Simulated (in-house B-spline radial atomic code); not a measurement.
**Md⁹³⁺: excited configurations**

How much energy does it take to promote electrons of Md⁹³⁺ to other shells? Each configuration is solved by itself and compared with the reference.

Method: Dirac-Hartree-Fock, average of configuration, Fermi nucleus, basis-set limit. Code: in-house B-spline radial atomic code version 1.

## (1) The atom as given

* element: mendelevium (Z = 101)
* charge: +93
* electrons: 8
* configuration: [He] 2s2 2p4
* Hamiltonian: Dirac-Coulomb
* nucleus: Fermi, rms radius 5.892 fm

Outer shells as boxes (Hund's rule):

[He] 2s2 2p4
```
[He] core
2s [↑↓]
2p [↑↓][↑ ][↑ ]
```

The boxes draw the filling by Hund's rule, which heavy ions in jj coupling don't follow; these runs average over all states of the configuration.

Input settings:

```ini
Z = 101
electrons = 8.0
configuration = [He] 2s2 2p4
hamiltonian = dirac
method = hf
spin_polarised = False
nucleus = fermi
rms_radius = 5.892056891708521
mass_number = 258
atomic_mass = 258.098433634
speed_of_light = 137.035999084
```

This reference run was done before. Its total energy is -20248.161632 hartree, and its levels are (the highest eight at most):

```csv
orbital,occupation,energy (eV),<r> (bohr)
1s1/2,2,-158422.0,0.01178
2s1/2,2,-39191.3,0.04768
2p1/2,1.33333,-38560.0,0.03792
2p3/2,2.66667,-32096.6,0.04880
```

## (2) Run with [He] 2s1 2p4 5s1

Changes to the settings of step 1:

```diff
@@ -2,3 +2,3 @@
 electrons = 8.0
-configuration = [He] 2s2 2p4
+configuration = [He] 2s1 2p4 5s1
 hamiltonian = dirac
```

Results of the run (chosen fields of its result record, rounded):

```text
{
  "status": "converged",
  "iterations": 13,
  "energy [hartree]": {"total": -19008.6919775, "kinetic": 26698.8708728, "nuclear": -46282.3438825, "coulomb": 702.974397766, "exact_exchange": -128.193365572},
  "breit [hartree]": {"gaunt": 30.98591, "retardation": -2.194418, "frequency_dependence": -0.8607387},
  "qed [hartree]": {"self_energy": 44.101, "uehling": -13.18495, "wichmann_kroll": 0.7739484},
  "recoil [hartree]": 0.03033596,
  "total_with_corrections [hartree]": -18949.0408857,
  "orbitals [hartree, bohr; first row names the columns]": [
    ["name", "occ", "eps", "<r>"],
    ["1s1/2", 2.0, -5843.7708, 0.011784],
    ["2s1/2", 1.0, -1449.8112, 0.048333],
    ["2p1/2", 1.3333, -1432.4026, 0.037762],
    ["2p3/2", 2.6667, -1192.5864, 0.048599],
    ["5s1/2", 1.0, -206.45742, 0.34872]
  ],
  "sum_r [bohr^k]": {"-1": 458.5234, "1": 0.6005692, "2": 0.1507549},
  "energy_minus_base [hartree]": 1239.46965,
  "energy_minus_base_with_corrections [hartree]": 1234.53434
}
```

Run time: 0.61 s. Hardware: 1 thread, shared host.

energy_minus_base is the energy less that of the reference run.

## (3) Run with [He] 2s2 2p3 3p1

Changes to the settings of step 2:

```diff
@@ -2,3 +2,3 @@
 electrons = 8.0
-configuration = [He] 2s1 2p4 5s1
+configuration = [He] 2s2 2p3 3p1
 hamiltonian = dirac
```

Result record:

```text
{
  "status": "converged",
  "iterations": 7,
  "energy [hartree]": {"total": -19534.579635, "kinetic": 27785.7536147, "nuclear": -47935.0362032, "coulomb": 755.064912378, "exact_exchange": -140.36195884},
  "breit [hartree]": {"gaunt": 31.26391, "retardation": -2.128671, "frequency_dependence": -0.6607205},
  "qed [hartree]": {"self_energy": 47.07709, "uehling": -14.12303, "wichmann_kroll": 0.8246},
  "recoil [hartree]": 0.03300191,
  "total_with_corrections [hartree]": -19472.293449,
  "orbitals [hartree, bohr; first row names the columns]": [
    ["name", "occ", "eps", "<r>"],
    ["1s1/2", 2.0, -5837.2226, 0.011779],
    ["2s1/2", 2.0, -1447.967, 0.047563],
    ["2p1/2", 1.0, -1427.4853, 0.037765],
    ["2p3/2", 2.0, -1188.4959, 0.048573],
    ["3p1/2", 0.33333, -590.43491, 0.10722],
    ["3p3/2", 0.66667, -522.31334, 0.12328]
  ],
  "sum_r [bohr^k]": {"-1": 474.909, "1": 0.3715189, "2": 0.02972067},
  "energy_minus_base [hartree]": 713.581997,
  "energy_minus_base_with_corrections [hartree]": 711.281778
}
```

Run time: 0.31 s. Hardware: 1 thread, shared host.

## (4) Configuration [He] 2s2 2p3 4s1

Changes to the settings of step 3:

```diff
@@ -2,3 +2,3 @@
 electrons = 8.0
-configuration = [He] 2s2 2p3 3p1
+configuration = [He] 2s2 2p3 4s1
 hamiltonian = dirac
```

Result record:

```text
{
  "status": "converged",
  "iterations": 7,
  "energy [hartree]": {"total": -19312.0600486, "kinetic": 27558.5194275, "nuclear": -47453.9381169, "coulomb": 723.128478584, "exact_exchange": -139.769837751},
  "breit [hartree]": {"gaunt": 30.63845, "retardation": -2.011173, "frequency_dependence": -0.5987445},
  "qed [hartree]": {"self_energy": 47.29784, "uehling": -14.22048, "wichmann_kroll": 0.829387},
  "recoil [hartree]": 0.03341528,
  "total_with_corrections [hartree]": -19250.0913569,
  "orbitals [hartree, bohr; first row names the columns]": [
    ["name", "occ", "eps", "<r>"],
    ["1s1/2", 2.0, -5842.6085, 0.011778],
    ["2s1/2", 2.0, -1452.1563, 0.047531],
    ["2p1/2", 1.0, -1431.7451, 0.037768],
    ["2p3/2", 2.0, -1192.464, 0.048572],
    ["4s1/2", 1.0, -322.49877, 0.21692]
  ],
  "sum_r [bohr^k]": {"-1": 470.1482, "1": 0.4704546, "2": 0.06681847},
  "energy_minus_base [hartree]": 936.101583,
  "energy_minus_base_with_corrections [hartree]": 933.48387
}
```

Run time: 0.34 s. Hardware: 1 thread, shared host.

## (5) [He] 2s2 2p3 5f1

Changes to the settings of step 4:

```diff
@@ -2,3 +2,3 @@
 electrons = 8.0
-configuration = [He] 2s2 2p3 4s1
+configuration = [He] 2s2 2p3 5f1
 hamiltonian = dirac
```

Result record:

```text
{
  "status": "converged",
  "iterations": 7,
  "energy [hartree]": {"total": -19168.6849642, "kinetic": 27310.1915013, "nuclear": -47047.0177648, "coulomb": 707.056378232, "exact_exchange": -138.915078996},
  "breit [hartree]": {"gaunt": 30.34854, "retardation": -1.968538, "frequency_dependence": -0.6038194},
  "qed [hartree]": {"self_energy": 46.9079, "uehling": -14.10251, "wichmann_kroll": 0.8229986},
  "recoil [hartree]": 0.03312657,
  "total_with_corrections [hartree]": -19107.2472731,
  "orbitals [hartree, bohr; first row names the columns]": [
    ["name", "occ", "eps", "<r>"],
    ["1s1/2", 2.0, -5845.3414, 0.011778],
    ["2s1/2", 2.0, -1454.0218, 0.047525],
    ["2p1/2", 1.0, -1433.8773, 0.037756],
    ["2p3/2", 2.0, -1194.4084, 0.048557],
    ["5f5/2", 0.42857, -179.95575, 0.32643],
    ["5f7/2", 0.57143, -178.4988, 0.32999]
  ],
  "sum_r [bohr^k]": {"-1": 466.1165, "1": 0.581938, "2": 0.1361133},
  "energy_minus_base [hartree]": 1079.47667,
  "energy_minus_base_with_corrections [hartree]": 1076.32795
}
```

Wall time 0.53 s (1 thread, shared host).

## (6) [He] 2s1 2p4 4f1

Changes to the settings of step 5:

```diff
@@ -2,3 +2,3 @@
 electrons = 8.0
-configuration = [He] 2s2 2p3 5f1
+configuration = [He] 2s1 2p4 4f1
 hamiltonian = dirac
```

Result record:

```text
{
  "status": "converged",
  "iterations": 6,
  "energy [hartree]": {"total": -19087.5231112, "kinetic": 26728.3580344, "nuclear": -46405.4829321, "coulomb": 717.520021993, "exact_exchange": -127.91823549},
  "breit [hartree]": {"gaunt": 30.86032, "retardation": -2.177461, "frequency_dependence": -0.8625287},
  "qed [hartree]": {"self_energy": 43.90872, "uehling": -13.12623, "wichmann_kroll": 0.7707747},
  "recoil [hartree]": 0.03051222,
  "total_with_corrections [hartree]": -19028.1190012,
  "orbitals [hartree, bohr; first row names the columns]": [
    ["name", "occ", "eps", "<r>"],
    ["1s1/2", 2.0, -5841.9101, 0.011784],
    ["2s1/2", 1.0, -1453.2802, 0.047513],
    ["2p1/2", 1.3333, -1430.2557, 0.037757],
    ["2p3/2", 2.6667, -1190.3594, 0.048594],
    ["4f5/2", 0.42857, -281.13317, 0.18569],
    ["4f7/2", 0.57143, -278.3125, 0.18879]
  ],
  "sum_r [bohr^k]": {"-1": 459.7412, "1": 0.438468, "2": 0.05236622},
  "energy_minus_base [hartree]": 1160.63852,
  "energy_minus_base_with_corrections [hartree]": 1155.45623
}
```

Run time: 0.42 s. Hardware: 1 thread, shared host.

Radial density 4πr²n(r) and radial functions P(r) = rR(r):

```csv
r (bohr),4πr²n,2s1/2,2p3/2,4f7/2
0.000936,31.20,1.4878,0.0275,0.0000
0.00132,46.35,1.7898,0.0511,0.0000
0.00187,66.85,2.1078,0.0949,0.0000
0.00264,91.67,2.3945,0.1734,0.0000
0.00372,117.8,2.5805,0.3109,0.0000
0.00526,139.1,2.5544,0.5484,0.0001
0.00743,146.2,2.1609,0.9361,0.0005
0.0105,134.0,1.2393,1.5301,0.0019
0.0148,110.6,-0.2646,2.3438,0.0068
0.0209,96.71,-2.1796,3.3006,0.0227
0.0296,101.3,-3.9198,4.1195,0.0723
0.0417,97.62,-4.5930,4.3205,0.2084
0.0590,60.90,-3.7451,3.5557,0.5416
0.0833,20.21,-1.9950,2.0822,1.1861
0.118,6.512,-0.5986,0.7444,2.0646
0.166,6.684,-0.0862,0.1388,2.5608
0.235,3.917,-0.0041,0.0096,1.9886
0.331,0.6266,0.0000,0.0002,0.8026
0.468,0.01500,0.0000,0.0000,0.1255
0.661,2.551e-05,0.0000,0.0000,0.0052
```

On the record's full grid the radial density has clear maxima near r = 0.0074, 0.035, 0.17 bohr.

## (7) All configurations in order

| net move | configuration | energy above the reference (eV) | with Breit, QED, recoil (eV) | largest <r> (bohr) |
| --- | --- | --- | --- | --- |
| 2p → 3p | [He] 2s2 2p3 3p1 | 19417.6 | 19355.0 | 0.123 |
| 2p → 4s | [He] 2s2 2p3 4s1 | 25472.6 | 25401.4 | 0.217 |
| 2p → 5f | [He] 2s2 2p3 5f1 | 29374.1 | 29288.4 | 0.330 |
| 2s → 4f | [He] 2s1 2p4 4f1 | 31582.6 | 31441.6 | 0.189 |
| 2s → 5s | [He] 2s1 2p4 5s1 | 33727.7 | 33593.4 | 0.349 |

Quantum defects of the promoted electron, δ = n − ζ/√(−2ε) with ζ = 94 and ε its orbital energy in hartree:

| promotion | δ |
| --- | --- |
| 2p → 3p | 0.153 |
| 2p → 4s | 0.299 |
| 2p → 5f | 0.034 |
| 2s → 4f | 0.024 |
| 2s → 5s | 0.374 |

What this shows: The energies run from 19417.6 eV (2p → 3p) to 33727.7 eV (2s → 5s). Koopmans' estimate of the ionisation threshold is 32096.6 eV; 1 configuration exceeds it by over 2 % and could autoionise. Of those tabulated, the defect is largest for 5s (0.37) and least for 4f (0.02); at this charge much of the defect is relativistic. Two partly filled shells share a symmetry and can mix in the average, which may lower the energy, for: 2p → 3p; 2s → 5s. These are averages over configurations, without correlation, not spectroscopic levels.
